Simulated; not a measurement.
# Cu3N: stress in a strained cell, part 2 of 2

Cu3N is deformed so: zz strain of -2 %. What stress and forces result, by LAPW, PAW and all-electron datasets made for the crystal?

DFT PBEsol; a database cell (COD). «Crystal datasets» are all-electron PAW datasets made for this crystal. The steps go on from the part before.

## 5. All-electron PAW on datasets made for the crystal

input.yaml

```yaml
crystal:
  lattice:
    - [3.814, 0.0, 0.0]
    - [0.0, 3.814, 0.0]
    - [0.0, 0.0, 3.73772]
  atoms:
    - { symbol: Cu, position: [0.5, 0.0, 0.0] }
    - { symbol: Cu, position: [0.0, 0.5, 0.0] }
    - { symbol: Cu, position: [0.0, 0.0, 0.5] }
    - { symbol: "N", position: [0.0, 0.0, 0.0] }
kpoints:
  mp_grid: { grid: [10, 10, 10] }
scf:
  occupations: { method: fermi_dirac, width: 0.08 }
hamiltonian:
  xc: pbesol
  pseudopotentials: { kind: all_electron, datasets: crystal }
output:
  forces: true
  stress: true
  eigenvalues: true
  efg: { contact_densities: true }
```

Command:

```
$ dft run input.yaml --threads 1 --pin off --max-ram 4096MiB --backend cpu --events-out ev --progress --plain --runs-dir out
```

Log:

```text
hamiltonian.pseudopotentials.datasets: crystal makes datasets for this crystal and solves the spheres of its atoms anew in each pass: cutoff 480.0 eV, the density's 1920.0 eV; for an error of 0.50 meV an atom under PBE, 2.0 meV for the cell; an energy difference from a run of another recipe may be off by several times the error for the cell, under r2SCAN by more, where some 0.1 meV an atom stays at smaller errors; N in spheres of 0.847 Å, 5 of its electrons in bands; Cu in spheres of 1.016 Å, 11 of its electrons in bands, 8 on its site; only band paths and densities of states list, in semicore columns, the levels of the semicore shells that are solved separately: 3s of Cu, 3p of Cu
Engine: dft
Pseudopotentials: kind: all_electron
Pseudopotential: Cu, paw, valence charge 19, recommended cutoff 480 eV (normal), Koelling and Harmon's equation, gaussian nucleus
Pseudopotential: N, paw, valence charge 5, recommended cutoff 480 eV (normal), Koelling and Harmon's equation, gaussian nucleus
Functional definition: PBEsol
  exchange = pbesol_x
  correlation = pbesol_c
Crystal: 4 atoms, lattice volume = 54.371 Å³
Basis set: ecut = 480 eV, 1333 PW (Γ), exchange–correlation on 60×60×54 points (8 copies of the dense FFT grid, shifted against one another)
Bands: 23, of which v1, the nominal top of the filled ones, is band 19 counted from 1 (18 counted from 0)
Symmetry: 16 space group operations
Space group: P4/mmm (ITA 123), of the structure as read, at distance tolerance 3.8e-5 Å
k-points: 126 of 1000
Non-local potential: Cu, projectors of the file, l = 0: 1, l = 1: 1, l = 2: 2
Non-local potential: N, projectors of the file, l = 0: 1, l = 1: 1
PAW form: soft (Blöchl's): semilocal exchange-correlation on the pseudo side does not see the compensation charge
PAW one-centre angular grid: Cu, 590 points (default); XC on its mesh's 1825 points in the sphere
PAW one-centre angular grid: N, 110 points (default); XC on its mesh's 1901 points in the sphere
Initial density: superposition of atomic densities (neutral atoms: chi_scale 0, normalization atom)
Initial wavefunctions: pseudopotential atomic-orbital guess
Functional: x = pbesol(κ = 0.804, μ = 0.12345679012345678), c = pbesol(β = 0.046)
iter 1 solved again at ethr=6.27e-2 eV; its pass at ethr=1.00e-1 eV (dr2=2.38e1 eV) is discarded
SCF iter   1: F=—  HF=-136481.935353 eV  |F-HF|=—  |Δ(HF+E_count)|=         —  Δρ=2.32e-1  dr2=2.44e1  ethr=6.27e-2  ⟨swp⟩=2.0  Hψ=14547  notcnv=0
preconditioner: auto → Kerker (q_TF=auto, 2.570 Å⁻¹)  [metal: Δε(μ)=0.153 eV  Ē_g=7.068 eV  σ=0.080 eV  W_gap=0.44  n_scr=18 (ndim 8)  ℏωp=31.0 eV  f_vac=0.040  D(μ)=0.42/eV (n_scr^D=0)]
SCF iter   2: F=—  HF=-136479.163142 eV  |F-HF|=—  |Δ(HF+E_count)|=    2.77e0  Δρ=1.16e-1  dr2=3.95e0  ethr=6.27e-2  ⟨swp⟩=3.1  Hψ=7885  notcnv=0  defer=1
preconditioner: auto → Resta (q_TF=auto, 2.570 Å⁻¹)  ε∞=14.5  [insulator: Δε(μ)=0.991 eV  Ē_g=8.442 eV  σ=0.080 eV  W_gap=1.00  n_scr=18 (ndim 8)  ℏωp=31.0 eV  f_vac=0.041  D(μ)=0.00/eV (n_scr^D=0)  ε∞_Penn≈14.5]
SCF iter   3: F=—  HF=-136477.346823 eV  |F-HF|=—  |Δ(HF+E_count)|=    1.82e0  Δρ=3.10e-2  dr2=4.95e-1  ethr=1.04e-2  ⟨swp⟩=3.0  Hψ=7684  notcnv=1  defer=2
SCF iter   4: F=—  HF=-136477.192588 eV  |F-HF|=—  |Δ(HF+E_count)|=   1.54e-1  Δρ=1.27e-2  dr2=5.83e-2  ethr=1.30e-3  ⟨swp⟩=3.0  Hψ=6002  notcnv=0  defer=8
SCF iter   5: F=—  HF=-136477.183367 eV  |F-HF|=—  |Δ(HF+E_count)|=   9.22e-3  Δρ=7.85e-3  dr2=2.28e-2  ethr=1.53e-4  ⟨swp⟩=3.2  Hψ=7031  notcnv=0  defer=15
SCF iter   6: F=—  HF=-136477.181135 eV  |F-HF|=—  |Δ(HF+E_count)|=   2.23e-3  Δρ=4.20e-3  dr2=7.31e-3  ethr=6.01e-5  ⟨swp⟩=3.0  Hψ=6218  notcnv=0  defer=3
SCF iter   7: F=—  HF=-136477.182960 eV  |F-HF|=—  |Δ(HF+E_count)|=   1.83e-3  Δρ=1.24e-3  dr2=8.73e-4  ethr=1.92e-5  ⟨swp⟩=3.0  Hψ=6239  notcnv=0
SCF iter   8: F=—  HF=-136477.182872 eV  |F-HF|=—  |Δ(HF+E_count)|=   8.82e-5  Δρ=5.97e-4  dr2=1.57e-4  ethr=2.30e-6  ⟨swp⟩=2.2  Hψ=5984  notcnv=0  defer=1
SCF iter   9: F=—  HF=-136477.182870 eV  |F-HF|=—  |Δ(HF+E_count)|=   2.11e-6  Δρ=2.10e-4  dr2=2.69e-5  ethr=4.12e-7  ⟨swp⟩=3.0  Hψ=5783  notcnv=0
SCF iter  10: F=—  HF=-136477.182836 eV  |F-HF|=—  |Δ(HF+E_count)|=   3.39e-5  Δρ=1.08e-4  dr2=6.95e-6  ethr=7.08e-8  ⟨swp⟩=2.3  Hψ=5358  notcnv=0
iter 11 solved again at ethr=1.15e-9 eV; its pass at ethr=1.83e-8 eV (dr2=4.37e-7 eV) is discarded
SCF iter  11: F=—  HF=-136477.182836 eV  |F-HF|=—  |Δ(HF+E_count)|=   2.31e-7  Δρ=3.27e-5  dr2=4.55e-7  ethr=1.15e-9  ⟨swp⟩=2.6  Hψ=10904  notcnv=0
SCF iter  12: F=-136477.182836 eV  HF=-136477.182836 eV  |F-HF|=4.30e-8  |Δ(HF+E_count)|=   8.12e-8  Δρ=1.20e-5  dr2=5.69e-8  ethr=1.15e-9  ⟨swp⟩=3.0  Hψ=6830  notcnv=0
SCF 1 converged in 12 iterations: F = -136477.182838 eV  dr2 = 5.69e-8
  Residual-converged pass: ⟨swp⟩=3.5  Hψ=7338  notcnv=0  max |occ|·‖R‖ = 6.7e-6 eV (tolerance 6.7e-6 eV)  dr2=5.79e-8  dr2_onsite=4.26e-8  max |Δocc| = 4.6e-10
SCF converged after 12 iterations
Free energy (F): -136477.182838 eV
Harris-Foulkes:  -136477.182838 eV  (|F-HF|=4.30e-8)
Internal energy: -136477.178540 eV  (E = F + TS)
E sigma→0 (E₀):  -136477.180689 eV
Entropy (-TS):   -0.004299 eV (-1.075 meV/atom)
Past the cutoff: the bands carry plane waves up to 1.75 times it, of which those up to 1.5 times it add -0.000361 eV an atom, each by itself; the spheres take 0.000407 eV an atom off the energy for waves past 1.75 times it
By the cutoff:   a pressure is off by up to 0.010 GPa (1.2 times the spheres' own share and the shells' term, over an atom's volume, and 0.004 GPa: a bound that held against runs at twice the plane waves)
Past the cutoffs: a stress includes 0.0024 GPa for waves and charges beyond them, in addition to the slope of what the spheres take
In the spheres:  the bands' charges fall short by 1.3e-6 e at most (sound up to 1e-3), those of shells solved beside the bands by 2.7e-7 e (sound up to 5e-4)
Fermi energy:    11.366307 eV
--- Per-component energies (eV) ---
  The terms above E_closure are by the made datasets' own strengths, without shells solved beside the bands.
--- Forces (eV/Å), atoms counted from 1 ---
  atom   1  Cu    -0.00000000     0.00000000     0.00000000
  atom   2  Cu     0.00000000    -0.00000000     0.00000000
  atom   3  Cu    -0.00000000     0.00000000     0.00000000
  atom   4  N     -0.00000000     0.00000000     0.00000000
  max |Σ_I F_I| component: 1.89e-29 eV/Å
--- Stress (GPa, compression-positive) ---
       -3.773433       0.000000       0.000000
        0.000000      -3.773433       0.000000
        0.000000       0.000000       0.416094
  P = ⅓ Tr σ = -2.3769 GPa (-23.769 kbar)
  It holds what live shells' own plane waves past their cutoff add
--- PAW observables at the nuclei: V_zz in 10²¹ V/m², potentials from the cell's mean, atoms counted from 1 ---
  atom   1  Cu V_zz =    -3.975618   η = 0.1209   by run symmetry: allowed
            electrostatic potential = -3754.725254 V   contact ρ = 147321.214942 e/Å³
  atom   2  Cu V_zz =    -3.975618   η = 0.1209   by run symmetry: allowed
            electrostatic potential = -3754.725254 V   contact ρ = 147321.214940 e/Å³
  atom   3  Cu V_zz =    -4.957441   η = 0.0000   by run symmetry: allowed
            electrostatic potential = -3754.665334 V   contact ρ = 147323.546733 e/Å³
  atom   4  N  V_zz =    -0.416874   η = 0.0000   by run symmetry: allowed
            electrostatic potential = -513.901677 V   contact ρ = 1402.592540 e/Å³
--- Band table (eV; the first three rows and the last of 126) ---
  k-point 0: bands = ["-5.7786", "5.8429", "6.2837", "6.2837", "6.3387", "7.2541", "7.2541", "7.3137", "7.6661", "7.7550", "8.6197", "8.6529", "8.8350", "8.8888", "8.8888", "9.4192", "9.4192", "9.4223", "9.4573", "12.3278", "16.4010", "16.7476", "17.7474"]
  k-point 1: bands = ["-5.7356", "5.7154", "6.1351", "6.1552", "6.1552", "7.3265", "7.3821", "7.3821", "7.7109", "7.7596", "8.6544", "8.8007", "8.8219", "8.8894", "8.8894", "9.4223", "9.4328", "9.4500", "9.4500", "12.4434", "16.1826", "16.4628", "17.8001"]
  k-point 2: bands = ["-5.6190", "4.9853", "5.9109", "5.9109", "6.2705", "7.3610", "7.6146", "7.6146", "7.7596", "7.8367", "8.6580", "8.7864", "8.8910", "8.8910", "9.0069", "9.3609", "9.4225", "9.5443", "9.5443", "12.6938", "15.4025", "16.6544", "17.9441"]
  k-point 125: bands = ["-4.3858", "3.1742", "3.2808", "3.2808", "7.5457", "8.0823", "8.1624", "8.2317", "8.2317", "8.2428", "8.2428", "9.0592", "9.0800", "9.3708", "9.3708", "9.3849", "11.2810", "11.2844", "11.2844", "11.9129", "11.9129", "12.0115", "17.3373"]
  guard bands above this table: 0 of the run's 23 bands, where the rule asks 3: the bands that hold charge and the lowest empty level above them stay in the table. A level can be missing at the table's top as with no guard band: raise scf.n_extra_bands
```

Run time: 32 s. Hardware: 1 thread of Intel Xeon 6975P-C (Granite Rapids), shared host; peak memory 1.2 GiB.

In short: pressure -2.38 GPa; Vzz Cu1 -3.98 (η = 0.12), Cu3 -4.96 (η = 0.00), N4 -0.42 (η = 0.00) (10²¹ V/m²).

## 6. Side by side

Stress (GPa, compression positive):

```
          method     xx     yy    zz    yz    xz    xy
            LAPW  -3.77  -3.77  0.42  0.00  0.00  0.00
             PAW  -3.73  -3.73  0.46  0.00  0.00  0.00
crystal datasets  -3.77  -3.77  0.42  0.00  0.00  0.00
```

| method | pressure (GPa) | gap on the k mesh (eV) | Vzz Cu1 (10²¹ V/m²) | Vzz Cu3 (10²¹ V/m²) | Vzz N4 (10²¹ V/m²) | SCF cycles, by the record's count |
| --- | --- | --- | --- | --- | --- | --- |
| LAPW | -2.37 | 0.06 | – | – | – | 12 |
| PAW | -2.33 | – | -4.03 | -4.95 | -0.43 | 10 |
| crystal datasets | -2.38 | – | -3.98 | -4.96 | -0.42 | 12 |

## 7. Summary of results

This closing draws on all 2 parts.

| quantity | value |
| --- | --- |
| pressure | LAPW -2.37, PAW -2.33, crystal datasets -2.38 GPa |
| largest shear or deviatoric stress (LAPW) | 2.79 GPa |

**Reading.** The largest part of the stress beyond the pressure is 2.79 GPa in size, in the zz component; the atoms are carried along and not relaxed. No run of the undeformed cell stands beside it, so pressure and stress hold what the given cell had before the change, as far as its symmetry allows. PAW: stress within 0.05 GPa of LAPW. Crystal datasets: stress within 0.01 GPa of LAPW.
